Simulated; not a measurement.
**GdIn: LAPW beside PAW**

The same cell of GdIn is computed with all-electron LAPW, PAW on the default files and datasets made for this crystal, to set the results side by side.

Computed with an electronic-structure code (DFT PBE, scalar-relativistic, unless a step's input says otherwise).

## Step 1: The starting structure

It takes space group Pm-3m (No. 221, cubic). Conventional cell: a = 3.830 Å, b = 3.830 Å, c = 3.830 Å, α = 90.00°, β = 90.00°, γ = 90.00°. Gd (site symmetry m-3m) has 8 In at 3.32 Å in its first shell of neighbours. Around In (site symmetry m-3m) lie 8 Gd at 3.32 Å.

Coordinates:

```
Gd In
1.0
     3.83000    0.00000    0.00000
     0.00000    3.83000    0.00000
     0.00000    0.00000    3.83000
Gd In
1 1
Direct
  0.00000 0.00000 0.00000
  0.50000 0.50000 0.50000
```

The cell is a deposited one (Crystallography Open Database entry 2310167); the temperature and pressure of the measurement aren't taken into account, and nothing was relaxed.

Atoms are numbered in the order of the input: Gd1, In2.

## Step 2: All-electron LAPW

Contents of input.yaml:

```yaml
crystal:
  lattice:
    - [3.83, 0.0, 0.0]
    - [0.0, 3.83, 0.0]
    - [0.0, 0.0, 3.83]
  atoms:
    - { symbol: Gd, position: [0.0, 0.0, 0.0], spin: 7.0 }
    - { symbol: In, position: [0.5, 0.5, 0.5] }
magnetization:
  spin_polarized: true
kpoints:
  mp_grid: { grid: [10, 10, 10] }
  band_path:
    path:
      - [0.0, 0.0, 0.0]
      - [0.0, 0.5, 0.0]
      - [0.5, 0.5, 0.0]
      - [0.0, 0.0, 0.0]
      - [0.5, 0.5, 0.5]
      - [0.0, 0.5, 0.0]
      - [0.5, 0.5, 0.5]
      - [0.5, 0.5, 0.0]
    npoints: 14
scf:
  occupations: { method: fermi_dirac, width: 0.05 }
hamiltonian:
  xc: pbe
  pseudopotentials: { kind: all_electron, lapw: { basis_error: 0.0005 } }
output:
  forces: true
  stress: true
  eigenvalues: true
  populations: true
  dos: { projected: true, de: 0.2, e_range: [-14, 8] }
```

Started as:

```sh
$ dft run input.yaml --threads 1 --pin off --max-ram 3072MiB --backend cpu --events-out ev --progress --plain --runs-dir out
```

Log:

```text
Gd: projections on atomic orbitals take those of the free atom 1s2 2s2 2p6 3s2 3p6 3d10 4s2 4p6 4d10 4f7 5s2 5p6 5d1 6s2, of charge +0.00 (hamiltonian.pseudopotentials.projection_atoms)
In: projections on atomic orbitals take those of the free atom 1s2 2s2 2p6 3s2 3p6 3d10 4s2 4p6 4d10 5s2 5p1, of charge +0.00 (hamiltonian.pseudopotentials.projection_atoms)
LAPW: plane waves up to 7.130 Å⁻¹, error target 5.0e-4 eV per atom; small_component_spin mean_spin; In in spheres of 1.625 Å, 21 of its electrons in bands, Dirac shells []; Gd in spheres of 1.692 Å, 34 of its electrons in bands, Dirac shells []
Engine: dft
Pseudopotentials: kind: all_electron
Pseudopotential: Gd, LAPW, valence charge 34, Koelling and Harmon's equation, gaussian nucleus
Pseudopotential: In, LAPW, valence charge 21, Koelling and Harmon's equation, gaussian nucleus
Functional definition: PBE
  parameter kappa = 0.804
  parameter beta = 0.06672455060314922
  exchange = pbe_x(kappa = kappa, mu = beta*pi^2/3)
  correlation = pbe_c(beta = beta)
Crystal: 2 atoms, lattice volume = 56.182 Å³
Basis set: ecut = 193.6658396335287 eV, 341 PW (Γ), exchange–correlation at level 2
Bands: 38, of which v1, the nominal top of the filled ones, is band 28 counted from 1 (27 counted from 0)
Symmetry: 48 space group operations
Space group: Pm-3m (ITA 221), of the structure as read, at distance tolerance 3.8e-5 Å
Magnetic group: BNS 221.92 (UNI 1594), of the structure as read, at distance tolerance 3.8e-5 Å
k-points: 56 of 1000
Non-local potential: Gd, projectors of the file, none
Non-local potential: In, projectors of the file, none
Initial density: superposition of atomic densities (chi_scale 0.1, normalization cell)
Starting moments: Σ|m| = 7 μB on 1 of 2 sites
Initial wavefunctions: plane waves of lowest kinetic energy (no species holds an atomic orbital)
Functional: x = pbe(κ = 0.804, μ = 0.2195149727645171), c = pbe(β = 0.06672455060314922)
iter 1 solved again at ethr=7.81e-5 eV; its pass at ethr=1.00e-1 eV (dr2=4.29e-2 eV) is discarded
SCF iter   1: F=—  HF=-466740.166634 eV  |F-HF|=—  |Δ(HF+E_count)|=         —  Δρ=5.74e-3 (↑4.01e-3 ↓5.74e-3)  dr2=4.30e-2  dr2_m=3.97e-3  M=7.162 μB ∫|m|=7.236 μB  β_m=0.30  ethr=7.81e-5  ⟨swp⟩=3.1  Hψ=27310  notcnv=0
Mixer restart at iter 1: flushing history
preconditioner: auto → Kerker (q_TF=auto, 2.719 Å⁻¹)  [metal: Δε(μ)=0.024 eV  Ē_g=13.857 eV  σ=0.050 eV  W_gap=0.12  n_scr=18 (ndim 8)  ℏωp=26.7 eV  f_vac=0.000  D(μ)=1.15/eV (n_scr^D=6)]
spin=Collinear: Kerker preconditioning applied to the charge; magnetization (m = ρ↑ − ρ↓) channel mixes plain (no charge-response kernel on spin).
SCF iter   2: F=—  HF=-466740.109662 eV  |F-HF|=—  |Δ(HF+E_count)|=   5.70e-2  Δρ=5.22e-3 (↑2.99e-3 ↓5.22e-3)  dr2=5.12e-2  dr2_m=2.38e-3  M=7.171 μB ∫|m|=7.257 μB  β_m=0.43  ethr=7.81e-5  ⟨swp⟩=2.0  Hψ=12908  notcnv=0
SCF iter   3: F=—  HF=-466740.165682 eV  |F-HF|=—  |Δ(HF+E_count)|=   5.60e-2  Δρ=3.22e-3 (↑1.93e-3 ↓3.22e-3)  dr2=2.74e-2  dr2_m=6.51e-4  M=7.173 μB ∫|m|=7.277 μB  β_m=0.47  ethr=7.81e-5  ⟨swp⟩=2.0  Hψ=12998  notcnv=0
SCF iter   4: F=—  HF=-466740.216804 eV  |F-HF|=—  |Δ(HF+E_count)|=   5.11e-2  Δρ=2.08e-3 (↑1.53e-3 ↓2.08e-3)  dr2=1.66e-2  dr2_m=1.74e-4  M=7.178 μB ∫|m|=7.290 μB  β_m=0.62  ethr=4.98e-5  ⟨swp⟩=2.0  Hψ=12372  notcnv=0
SCF iter   5: F=—  HF=-466740.236717 eV  |F-HF|=—  |Δ(HF+E_count)|=         —  Δρ=1.41e-3 (↑1.13e-3 ↓1.41e-3)  dr2=8.79e-3  dr2_m=7.93e-5  M=7.179 μB ∫|m|=7.294 μB  β_m=0.31  ethr=3.02e-5  ⟨swp⟩=2.0  Hψ=11908  notcnv=0
the basis was enlarged: its passes take 317.2 KiB over the memory plan, 2 of 2 planned eigensolver slots
SCF iter   6: F=—  HF=-466740.249287 eV  |F-HF|=—  |Δ(HF+E_count)|=   1.26e-2  Δρ=1.01e-3 (↑7.55e-4 ↓1.01e-3)  dr2=4.11e-3  dr2_m=4.37e-5  M=7.181 μB ∫|m|=7.297 μB  β_m=0.63  ethr=1.60e-5  ⟨swp⟩=2.1  Hψ=12451  notcnv=0
iter 7 solved again at ethr=3.81e-8 eV; its pass at ethr=7.48e-6 eV (dr2=2.09e-5 eV) is discarded
SCF iter   7: F=—  HF=-466740.262219 eV  |F-HF|=—  |Δ(HF+E_count)|=   1.29e-2  Δρ=1.36e-4 (↑1.04e-4 ↓1.36e-4)  dr2=2.09e-5  dr2_m=3.15e-6  M=7.180 μB ∫|m|=7.299 μB  β_m=0.81  ethr=3.81e-8  ⟨swp⟩=3.0  Hψ=21916  notcnv=0
SCF iter   8: F=—  HF=-466740.262545 eV  |F-HF|=—  |Δ(HF+E_count)|=   3.26e-4  Δρ=5.79e-5 (↑5.79e-5 ↓4.84e-5)  dr2=8.90e-6  dr2_m=4.13e-7  M=7.178 μB ∫|m|=7.296 μB  β_m=0.91  ethr=3.81e-8  ⟨swp⟩=3.0  Hψ=13392  notcnv=0
SCF iter   9: F=—  HF=-466740.262594 eV  |F-HF|=—  |Δ(HF+E_count)|=   4.92e-5  Δρ=2.49e-5 (↑2.49e-5 ↓2.15e-5)  dr2=1.51e-6  dr2_m=8.38e-8  M=7.177 μB ∫|m|=7.294 μB  β_m=0.85  ethr=1.62e-8  ⟨swp⟩=2.4  Hψ=12719  notcnv=0
SCF iter  10: F=—  HF=-466740.262599 eV  |F-HF|=—  |Δ(HF+E_count)|=   5.13e-6  Δρ=1.40e-5 (↑1.40e-5 ↓1.34e-5)  dr2=4.75e-7  dr2_m=2.91e-8  M=7.176 μB ∫|m|=7.294 μB  β_m=0.84  ethr=2.74e-9  ⟨swp⟩=2.6  Hψ=12800  notcnv=0
SCF iter  11: F=—  HF=-466740.262602 eV  |F-HF|=—  |Δ(HF+E_count)|=   2.76e-6  Δρ=7.16e-6 (↑7.16e-6 ↓6.59e-6)  dr2=1.45e-7  dr2_m=1.18e-9  M=7.176 μB ∫|m|=7.293 μB  β_m=0.92  ethr=8.63e-10  ⟨swp⟩=2.5  Hψ=12753  notcnv=0
SCF iter  12: F=—  HF=-466740.262602 eV  |F-HF|=—  |Δ(HF+E_count)|=   6.36e-8  Δρ=1.75e-6 (↑1.75e-6 ↓1.67e-6)  dr2=7.49e-9  dr2_m=3.88e-10  M=7.176 μB ∫|m|=7.293 μB  β_m=0.96  ethr=2.64e-10  ⟨swp⟩=2.8  Hψ=12806  notcnv=0
SCF iter  13: F=-466740.262602 eV  HF=-466740.262602 eV  |F-HF|=6.93e-9  |Δ(HF+E_count)|=   1.22e-8  Δρ=9.97e-7 (↑3.56e-7 ↓9.97e-7)  dr2=1.62e-9  dr2_m=9.31e-11  M=7.176 μB ∫|m|=7.293 μB  ethr=1.36e-11  ⟨swp⟩=2.9  Hψ=12990  notcnv=0
SCF 1 converged in 13 iterations: F = -466740.262602 eV  dr2 = 1.62e-9
NSCF: frozen V_eff on 99 k-points
SCF converged after 13 iterations
Magnetization: 7.1756 μB (31.0878 up, 23.9122 down)
Absolute magnetization: 7.2928 μB (∫|ρ↑−ρ↓|)
Spin contamination: 0.0566 ħ² per cell (⟨S²⟩ above its minimum at these occupations)
Per-site moments (μB) at R_I (Å): [(7.124541175726897, 1.6922714202933054), (-0.050071525222900704, 1.624605826775771)]
Free energy (F): -466740.262602 eV
Harris-Foulkes:  -466740.262602 eV  (|F-HF|=6.93e-9)
Internal energy: -466740.250415 eV  (E = F + TS)
E sigma→0 (E₀):  -466740.256509 eV
Entropy (-TS):   -0.012187 eV (-6.093 meV/atom)
Fermi energy:    14.893881 eV
--- Per-component energies (eV) ---
  E_band       = -3283.972189
  E_kinetic    = 501359.260293
  E_xc         = -11158.689968
  E_electrostatic = -956940.820740  (all electrons and nuclei)
  E_smearing   = -0.012187  (= −TS)
  E_closure    = 0.000000  (closes the sum)
  E_atoms      = -466722.604975  (free atoms, spherical and without spin; not in F)
  Σ components = -466740.262602   (vs F -466740.262602, Δ=0.00e0)
  Basis errors (estimates in eV, not in F): energy 1.5e-4 per atom: plane waves 1.1e-4 (5.6e-5 summed), levels above the bands 1.3e-66, relativity 1.3e-7, radial functions 4.3e-5, core shells 1.9e-8; eigenvalues (radial functions only) 1.4e-6; not estimated: angular momenta, meshes, grids; target (lapw.basis_error) 5.0e-4; muffin-tin radii In 1.625 Å, Gd 1.692 Å
--- Forces (eV/Å), atoms counted from 1 ---
  atom   1  Gd    -0.00000000     0.00000000    -0.00000000
  atom   2  In    -0.00000000     0.00000000     0.00000000
  max |Σ_I F_I| component: 9.33e-31 eV/Å
--- Stress (GPa, compression-positive) ---
       -0.680112       0.000000       0.000000
        0.000000      -0.680112       0.000000
        0.000000       0.000000      -0.680112
  P = ⅓ Tr σ = -0.6801 GPa (-6.801 kbar)
--- Band table (eV; the first three rows and the last of 112) ---
  k-point 0 ↑: bands = ["-257.0508", "-257.0508", "-257.0508", "-128.6261", "-128.6261", "-128.5774", "-128.5774", "-128.5774", "-100.3574", "-58.8307", "-58.8307", "-58.8307", "-30.4673", "-7.8296", "-7.8296", "-7.8296", "0.5362", "0.5362", "0.6061", "0.6061", "0.6061", "7.0416", "10.1708", "10.1708", "10.1708", "10.1833", "10.1833", "10.1833", "10.2398", "14.2190", "14.2190", "17.9611", "17.9611", "17.9611", "18.2326", "18.2326", "18.2326", "20.8143"]
  k-point 1 ↑: bands = ["-257.0508", "-257.0508", "-257.0508", "-128.6261", "-128.6261", "-128.5774", "-128.5774", "-128.5774", "-100.3574", "-58.8307", "-58.8307", "-58.8307", "-30.4664", "-7.8524", "-7.8280", "-7.8280", "0.5373", "0.5470", "0.6046", "0.6046", "0.6067", "7.1702", "10.1651", "10.1733", "10.1733", "10.1817", "10.1855", "10.1855", "10.2395", "14.1368", "14.2549", "17.1976", "17.1976", "17.4836", "18.2390", "19.0802", "19.0802", "21.4593"]
  k-point 2 ↑: bands = ["-257.0508", "-257.0508", "-257.0508", "-128.6261", "-128.6261", "-128.5774", "-128.5774", "-128.5774", "-100.3574", "-58.8308", "-58.8307", "-58.8307", "-30.4639", "-7.9116", "-7.8239", "-7.8239", "0.5402", "0.5756", "0.6008", "0.6008", "0.6081", "7.5452", "10.1517", "10.1775", "10.1785", "10.1785", "10.1930", "10.1930", "10.2389", "13.6326", "14.3530", "16.4422", "16.4422", "17.1708", "18.2557", "20.1057", "20.1057", "22.3469"]
  k-point 55 ↓: bands = ["-251.1559", "-251.1559", "-251.1559", "-122.7638", "-122.7638", "-122.7638", "-122.7469", "-122.7469", "-100.3574", "-58.8322", "-58.8322", "-58.8322", "-27.3283", "-5.7421", "-5.7421", "-5.7421", "0.5710", "0.5710", "0.5710", "0.6999", "0.6999", "12.0113", "12.6200", "12.6200", "12.6200", "15.3237", "15.3237", "15.3237", "15.3942", "15.3942", "15.3942", "15.6043", "19.5296", "19.5296", "19.5296", "20.9978", "20.9978", "22.5289"]
--- Löwdin populations: 2 sites ---
  site symbol       q [e]    m [muB]
     0     Gd     63.5639     7.2684
     1     In     49.4108    -0.0914
  spilling = 0.000224 (of n_electrons = 113.000000)
```

Run time: 2.1 min. Hardware: 1 thread of Intel Xeon Platinum 8259CL at 2.50GHz (Skylake/Cascade Lake), shared host; peak memory 0.6 GiB.

Read from it: pressure -0.68 GPa; no gap; spin moments Gd1 7.12, In2 -0.05 μB.

At the corners of the path, spin up (eV, zero at the Fermi level):

```
point  band 28  band 29  band 30  band 31  band 32  band 33  band 34
    Γ    -4.71    -4.65    -0.67    -0.67     3.07     3.07     3.07
    X    -4.67    -4.66    -4.10    -0.25     0.47     0.47     3.41
    M    -4.68    -4.67    -1.21    -1.21    -0.73     1.95     1.95
    Γ    -4.71    -4.65    -0.67    -0.67     3.07     3.07     3.07
    R    -4.67    -2.53    -2.53    -2.53    -2.42     3.85     3.85
    X    -4.67    -4.66    -4.10    -0.25     0.47     0.47     3.41
    R    -4.67    -2.53    -2.53    -2.53    -2.42     3.85     3.85
    M    -4.68    -4.67    -1.21    -1.21    -0.73     1.95     1.95
```

At the corners of the path, spin down (eV, zero at the Fermi level):

```
point  band 21  band 22  band 23  band 24  band 25  band 26  band 27
    Γ   -14.30    -7.69     0.22     0.22     0.34     0.34     0.34
    X   -14.25    -5.38    -3.70     0.32     0.40     0.43     0.43
    M   -14.20    -5.14    -1.09    -1.09     0.13     0.31     0.41
    Γ   -14.30    -7.69     0.22     0.22     0.34     0.34     0.34
    R   -14.19    -2.88    -2.27    -2.27    -2.27     0.43     0.43
    X   -14.25    -5.38    -3.70     0.32     0.40     0.43     0.43
    R   -14.19    -2.88    -2.27    -2.27    -2.27     0.43     0.43
    M   -14.20    -5.14    -1.09    -1.09     0.13     0.31     0.41
```

States per cell, counted by energy window (eV from the Fermi level, on a grid of 0.20 eV):

```
from  to    up  down  Gd 4f  Gd 5d  In 5p  In 5s
  -8  -7  0.06  0.04   0.00   0.00   0.01   0.04
  -7  -6  0.20  0.18   0.00   0.02   0.06   0.19
  -6  -5  0.60  0.56   0.04   0.25   0.13   0.64
  -5  -4  7.11  0.21   6.93   0.13   0.05   0.19
  -4  -3  0.12  0.05   0.01   0.04   0.07   0.03
  -3  -2  0.49  0.27   0.01   0.23   0.38   0.04
  -2  -1  0.71  0.82   0.03   0.58   0.77   0.05
  -1   0  0.75  0.71   0.11   0.72   0.55   0.03
   0   1  1.04  7.20   6.56   1.10   0.39   0.06
   1   2  0.95  1.38   0.21   1.43   0.50   0.06
   2   3  0.96  0.74   0.04   1.23   0.23   0.04
   3   4  0.60  0.95   0.02   1.08   0.18   0.12
   4   5  1.04  0.59   0.01   1.02   0.26   0.22
```

(Continued in part 2 of 3.)
